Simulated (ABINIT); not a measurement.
# TiTeS (P3m1) in ABINIT: reference runs

Aim: a first look at TiTeS with PBEsol, on the cell as given.

All numbers are computed with ABINIT 10.8.3 (patched build); they aren't measurements. Logs are shortened: lines on timing, memory, paths and dates and some standing lists are left out, and cuts for length are marked. The log counts tension as positive stress, the text compression.

## 1. Starting point

Symmetry: P3m1, No. 156, trigonal system. The conventional cell has a = 3.604 Å, b = 3.604 Å, c = 6.526 Å, α = 90.00°, β = 90.00°, γ = 120.00°. Around Te (site symmetry 3m) lie 3 Ti at 2.80 Å. Around Ti (site symmetry 3m) lie 3 S at 2.41 Å. Around S (site symmetry 3m) lie 3 Ti at 2.41 Å.

The cell comes from a database or a generator and needn't be the stable form of this composition.

## 2. Single point, PBEsol

Contents of run.abi:

```
pp_dirpath "./"
pseudos "Te.upf, Ti.upf, S.upf"

acell 3*1.0
rprim
     6.8096304141     0.0000000000     0.0000000000
    -3.4048152070     5.8973129290     0.0000000000
     0.0000000000     0.0000000000    12.3315710623
ntypat 3
znucl 52 22 16
natom 3
typat 1 2 3
xred
     0.0000000000     0.0000000000     0.7470097000
     0.3333333333     0.6666666667     0.0332652300
     0.6666666667     0.3333333333     0.2197240700

ecut 1142.878222 eV

kptopt 1
ngkpt 9 9 4
nshiftk 1
shiftk 0.0 0.0 0.0

ixc -116133

nband 21
occopt 3
tsmear 0.05 eV

nstep 100
tolvrs 1.0e-10

iomode 3
prtwf 0
prteig 0
prtebands 0
prtden 1
prtvha 1
prtvclmb 1
prtpot 1
prtelf 1
```

Potentials or basis: PseudoDojo NC SR PBEsol v0.4.1 standard.

The run is started by

```bash
$ abinit run.abi > log 2>&1
```

run.abo:

```text
.Version 10.8.3 of ABINIT
 Symmetries : space group P3 m 1 (#156); Bravais hP (primitive hexag.)
================================================================================
 Values of the parameters that define the memory need of the present run
     intxc =       0    ionmov =       0      iscf =       7    lmnmax =       6
     lnmax =       6     mgfft =      72  mpssoang =       3    mqgrid =    3598
     natom =       3  nloc_mem =       1    nspden =       1   nspinor =       1
    nsppol =       1      nsym =       6    n1xccc =    2501    ntypat =       3
    occopt =       3   xclevel =       2
       mpw =        6467          nfft =      115200          nkpt =          43
================================================================================
================================================================================

--------------------------------------------------------------------------------
------------- Echo of variables that govern the present computation ------------
--------------------------------------------------------------------------------
 -outvars: echo values of preprocessed input variables --------
            acell      1.0000000000E+00  1.0000000000E+00  1.0000000000E+00 Bohr
              amu      1.27600000E+02  4.78800000E+01  3.20660000E+01
             ecut      4.20000000E+01 Hartree
              ixc     -116133
         kptrlatt        9    0    0      0    9    0      0    0    4
          kptrlen      4.93262842E+01
            natom           3
            nband          21
            ngfft          40      40      72
             nkpt          43
            nstep         100
             nsym           6
           ntypat           3
           occopt           3
        prtebands           0
           prteig           0
           prtelf           1
           prtpot           1
         prtvclmb           1
           prtvha           1
            prtwf           0
            rprim      6.8096304141E+00  0.0000000000E+00  0.0000000000E+00
                      -3.4048152070E+00  5.8973129290E+00  0.0000000000E+00
                       0.0000000000E+00  0.0000000000E+00  1.2331571062E+01
          spgroup         156
           tolvrs      1.00000000E-10
           tsmear      1.83746611E-03 Hartree
            typat      1  2  3
           xangst      0.0000000000E+00  0.0000000000E+00  4.8746763213E+00
                       1.7639175133E-11  2.0804824036E+00  2.1707513169E-01
                       1.8017506137E+00  1.0402412018E+00  1.4338283978E+00
            xcart      0.0000000000E+00  0.0000000000E+00  9.2118031998E+00
                       3.3333210088E-11  3.9315419527E+00  4.1021254765E-01
                       3.4048152071E+00  1.9657709763E+00  2.7095429833E+00
             xred      0.0000000000E+00  0.0000000000E+00  7.4700970000E-01
                       3.3333333333E-01  6.6666666667E-01  3.3265230000E-02
                       6.6666666667E-01  3.3333333333E-01  2.1972407000E-01
            znucl       52.00000   22.00000   16.00000

================================================================================

 chkinp: Checking input parameters for consistency.

================================================================================
== DATASET  1 ==================================================================

--- !DatasetInfo
iteration_state: {dtset: 1, }
dimensions: {natom: 3, nkpt: 43, mband: 21, nsppol: 1, nspinor: 1, nspden: 1, mpw: 6467, }
cutoff_energies: {ecut:  42.0, pawecutdg:  -1.0, }
electrons: {nelect:   3.40000000E+01, charge:   0.00000000E+00, occopt:   3.00000000E+00, tsmear:   1.83746611E-03, }
meta: {optdriver: 0, ionmov: 0, optcell: 0, iscf: 7, paral_kgb: 0, }
...

 Real(R)+Recip(G) space primitive vectors, cartesian coordinates (Bohr,Bohr^-1):
 R(1)=  6.8096304  0.0000000  0.0000000  G(1)=  0.1468508  0.0847844  0.0000000
 R(2)= -3.4048152  5.8973129  0.0000000  G(2)=  0.0000000  0.1695688  0.0000000
 R(3)=  0.0000000  0.0000000 12.3315711  G(3)=  0.0000000  0.0000000  0.0810927
 Unit cell volume ucvol=  4.9521766E+02 bohr^3
 Angles (23,13,12)=  9.00000000E+01  9.00000000E+01  1.20000000E+02 degrees

 getcut: wavevector=  0.0000  0.0000  0.0000  ngfft=  40  40  72
         ecut(hartree)=     42.000   => boxcut(ratio)=   2.00136

--- Pseudopotential description ------------------------------------------------
- pspini: atom type   1  psp file is ./Te.upf
12 -116133 2 -1 1294                          pspcod,pspxc,lmax,lloc,mmax
     nproj     2     2     2

[... 48 lines left out ...]
)     Minimum=    0.0000E+00  at reduced coord.    0.0000    0.0000    0.7500
   Integrated=    1.7288E+02

--------------------------------------------------------------------------------
 End of ELF section

 Cartesian components of stress tensor (hartree/bohr^3)
  sigma(1 1)=  1.08311079E-04  sigma(3 2)=  0.00000000E+00
  sigma(2 2)=  1.08311079E-04  sigma(3 1)=  0.00000000E+00
  sigma(3 3)=  5.04022106E-05  sigma(2 1)= -7.18153913E-14

--- !ResultsGS
iteration_state: {dtset: 1, }
comment   : Summary of ground state results
lattice_vectors:
- [  6.8096304,   0.0000000,   0.0000000, ]
- [ -3.4048152,   5.8973129,   0.0000000, ]
- [  0.0000000,   0.0000000,  12.3315711, ]
lattice_lengths: [   6.80963,    6.80963,   12.33157, ]
lattice_angles: [ 90.000,  90.000, 120.000, ] # degrees, (23, 13, 12)
lattice_volume:   4.9521766E+02
convergence: {deltae: -1.705E-12, res2:  4.584E-11, residm:  2.748E-04, diffor: null, }
etotal    :  -1.75112070E+02
entropy   :   0.00000000E+00
fermie    :   1.95776218E-01
cartesian_stress_tensor: # hartree/bohr^3
- [  1.08311079E-04,  -7.18153913E-14,   0.00000000E+00, ]
- [ -7.18153913E-14,   1.08311079E-04,   0.00000000E+00, ]
- [  0.00000000E+00,   0.00000000E+00,   5.04022106E-05, ]
pressure_GPa:  -2.6187E+00
xred      :
- [  0.0000E+00,   0.0000E+00,   7.4701E-01, Te]
- [  3.3333E-01,   6.6667E-01,   3.3265E-02, Ti]
- [  6.6667E-01,   3.3333E-01,   2.1972E-01,  S]
cartesian_forces: # hartree/bohr
- [ -6.59028723E-30,  -3.80490411E-30,   7.18181789E-04, ]
- [  1.31805745E-29,   7.60980822E-30,   3.00416135E-03, ]
- [ -6.59028723E-30,  -3.80490411E-30,  -3.72234314E-03, ]
force_length_stats: {min:   7.18181789E-04, max:   3.72234314E-03, mean:   2.48156209E-03, }
...

 Integrated electronic density in atomic spheres:
 ------------------------------------------------
 Atom  Sphere_radius  Integrated_density
    1        2.00000         11.96795982
    2        2.00000          9.46195412
    3        2.00000          3.91664585
================================================================================

 ----iterations are completed or convergence reached----

 Mean square residual over all n,k,spin=   12.211E-07; max=  27.483E-05
 reduced coordinates (array xred) for    3 atoms
       0.000000000000      0.000000000000      0.747009700000
       0.333333333333      0.666666666667      0.033265230000
       0.666666666667      0.333333333333      0.219724070000
 rms dE/dt=  1.9883E-02; max dE/dt=  4.5897E-02; dE/dt below (all hartree)
    1       0.000000000000      0.000000000000     -0.008862068434
    2      -0.000000000000      0.000000000000     -0.037051787843
    3       0.000000000000      0.000000000000      0.045896580291

 cartesian coordinates (angstrom) at end:
    1      0.00000000000000     0.00000000000000     4.87467632133850
    2      0.00000000001764     2.08048240364886     0.21707513169492
    3      1.80175061369333     1.04024120182443     1.43382839775323

 cartesian forces (hartree/bohr) at end:
    1     -0.00000000000000    -0.00000000000000     0.00071818178942
    2      0.00000000000000     0.00000000000000     0.00300416135088
    3     -0.00000000000000    -0.00000000000000    -0.00372234314030
 frms,max,avg= 1.6123347E-03 3.7223431E-03   0.000E+00  0.000E+00  4.670E-07 h/b

 cartesian forces (eV/Angstrom) at end:
    1     -0.00000000000000    -0.00000000000000     0.03693039246070
    2      0.00000000000000     0.00000000000000     0.15448018779955
    3     -0.00000000000000    -0.00000000000000    -0.19141058026025
 frms,max,avg= 8.2909584E-02 1.9141058E-01   0.000E+00  0.000E+00  2.401E-05 e/A
 length scales=  1.000000000000  1.000000000000  1.000000000000 bohr
              =  0.529177210544  0.529177210544  0.529177210544 angstroms
 Fermi (or HOMO) energy (hartree) =   0.19578   Average Vxc (hartree)=  -0.36961
 Eigenvalues (hartree) for nkpt=  43  k points:
 kpt#   1, nband= 21, wtk=  0.00309, kpt=  0.0000  0.0000  0.0000 (reduced coord)
  -1.91636   -1.14746   -1.14746   -1.14540   -1.14540   -1.14473   -1.04720   -1.04720
  -1.04624   -0.30129   -0.23645    0.00302    0.08211    0.08211    0.15726    0.20451
   0.20451    0.22995    0.22995    0.23402    0.31985
      occupation numbers for kpt#   1
   2.00000    2.00000    2.00000    2.00000    2.00000    2.00000    2.00000    2.00000
   2.00000    2.00000    2.00000    2.00000    2.00000    2.00000    2.00000    0.01707
   0.01707    0.00000    0.00000    0.00000    0.00000
 prteigrs : prtvol=0 or 1, do not print more k-points.

--- !EnergyTerms
iteration_state     : {dtset: 1, }
comment             : Components of total free energy in Hartree
kinetic             :  8.40520002044705E+01
hartree             :  5.30308397499566E+01
xc                  : -3.61648555344410E+01
Ewald energy        : -9.62805850762734E+01
psp_core            :  4.14098668367548E+00
local_psp           : -1.56326690287100E+02
non_local_psp       : -2.75634264134181E+01
internal            : -1.75111730673130E+02
'-kT*entropy'       : -3.39456346585335E-04
total_energy        : -1.75112070129476E+02
total_energy_eV     : -4.76504217662650E+03
band_energy         : -2.14934052701791E+01
...

 Cartesian components of stress tensor (hartree/bohr^3)
  sigma(1 1)=  1.08311079E-04  sigma(3 2)=  0.00000000E+00
  sigma(2 2)=  1.08311079E-04  sigma(3 1)=  0.00000000E+00
  sigma(3 3)=  5.04022106E-05  sigma(2 1)= -7.18153913E-14

-Cartesian components of stress tensor (GPa)         [Pressure= -2.6187E+00 GPa]
- sigma(1 1)=  3.18662196E+00  sigma(3 2)=  0.00000000E+00
- sigma(2 2)=  3.18662196E+00  sigma(3 1)=  0.00000000E+00
- sigma(3 3)=  1.48288423E+00  sigma(2 1)= -2.11288176E-09

== END DATASET(S) ==============================================================
================================================================================

 -outvars: echo values of variables after computation  --------
            acell      1.0000000000E+00  1.0000000000E+00  1.0000000000E+00 Bohr
           etotal     -1.7511207013E+02
            fcart     -6.5902872339E-30 -3.8049041085E-30  7.1818178942E-04
                       1.3180574468E-29  7.6098082170E-30  3.0041613509E-03
                      -6.5902872339E-30 -3.8049041085E-30 -3.7223431403E-03
            rprim      6.8096304141E+00  0.0000000000E+00  0.0000000000E+00
                      -3.4048152070E+00  5.8973129290E+00  0.0000000000E+00
                       0.0000000000E+00  0.0000000000E+00  1.2331571062E+01
           strten      1.0831107888E-04  1.0831107886E-04  5.0402210627E-05
                       0.0000000000E+00  0.0000000000E+00 -7.1815391347E-14
           xangst      0.0000000000E+00  0.0000000000E+00  4.8746763213E+00
                       1.7639175133E-11  2.0804824036E+00  2.1707513169E-01
                       1.8017506137E+00  1.0402412018E+00  1.4338283978E+00
             xred      0.0000000000E+00  0.0000000000E+00  7.4700970000E-01
                       3.3333333333E-01  6.6666666667E-01  3.3265230000E-02
                       6.6666666667E-01  3.3333333333E-01  2.1972407000E-01
 Calculation completed.
```

It took 3.8 min on 1 thread of Intel Xeon 6975P-C (Granite Rapids), shared host; peak memory 0.17 GiB.

What came out:

```yaml
Free_energy: -4765.0422 eV
Pressure: -2.6 GPa
Largest_force: 0.191 eV/Å
Band_gap_on_the_k_mesh: none (metal or under the smearing width)
Valence_electrons_inside_the_program's_atomic_spheres: Te 11.97; Ti 9.46; S 3.92
```

Forces on the atoms (eV/Å):
```
Te   0.000  0.000  0.037
Ti   0.000  0.000  0.154
S    0.000  0.000 -0.191
```

Caveat: this functional lacks dispersion, which binds the layers, so the pressure and a relaxed spacing across them are unreliable. The run has no spin-orbit coupling, so splittings on Te are missing.
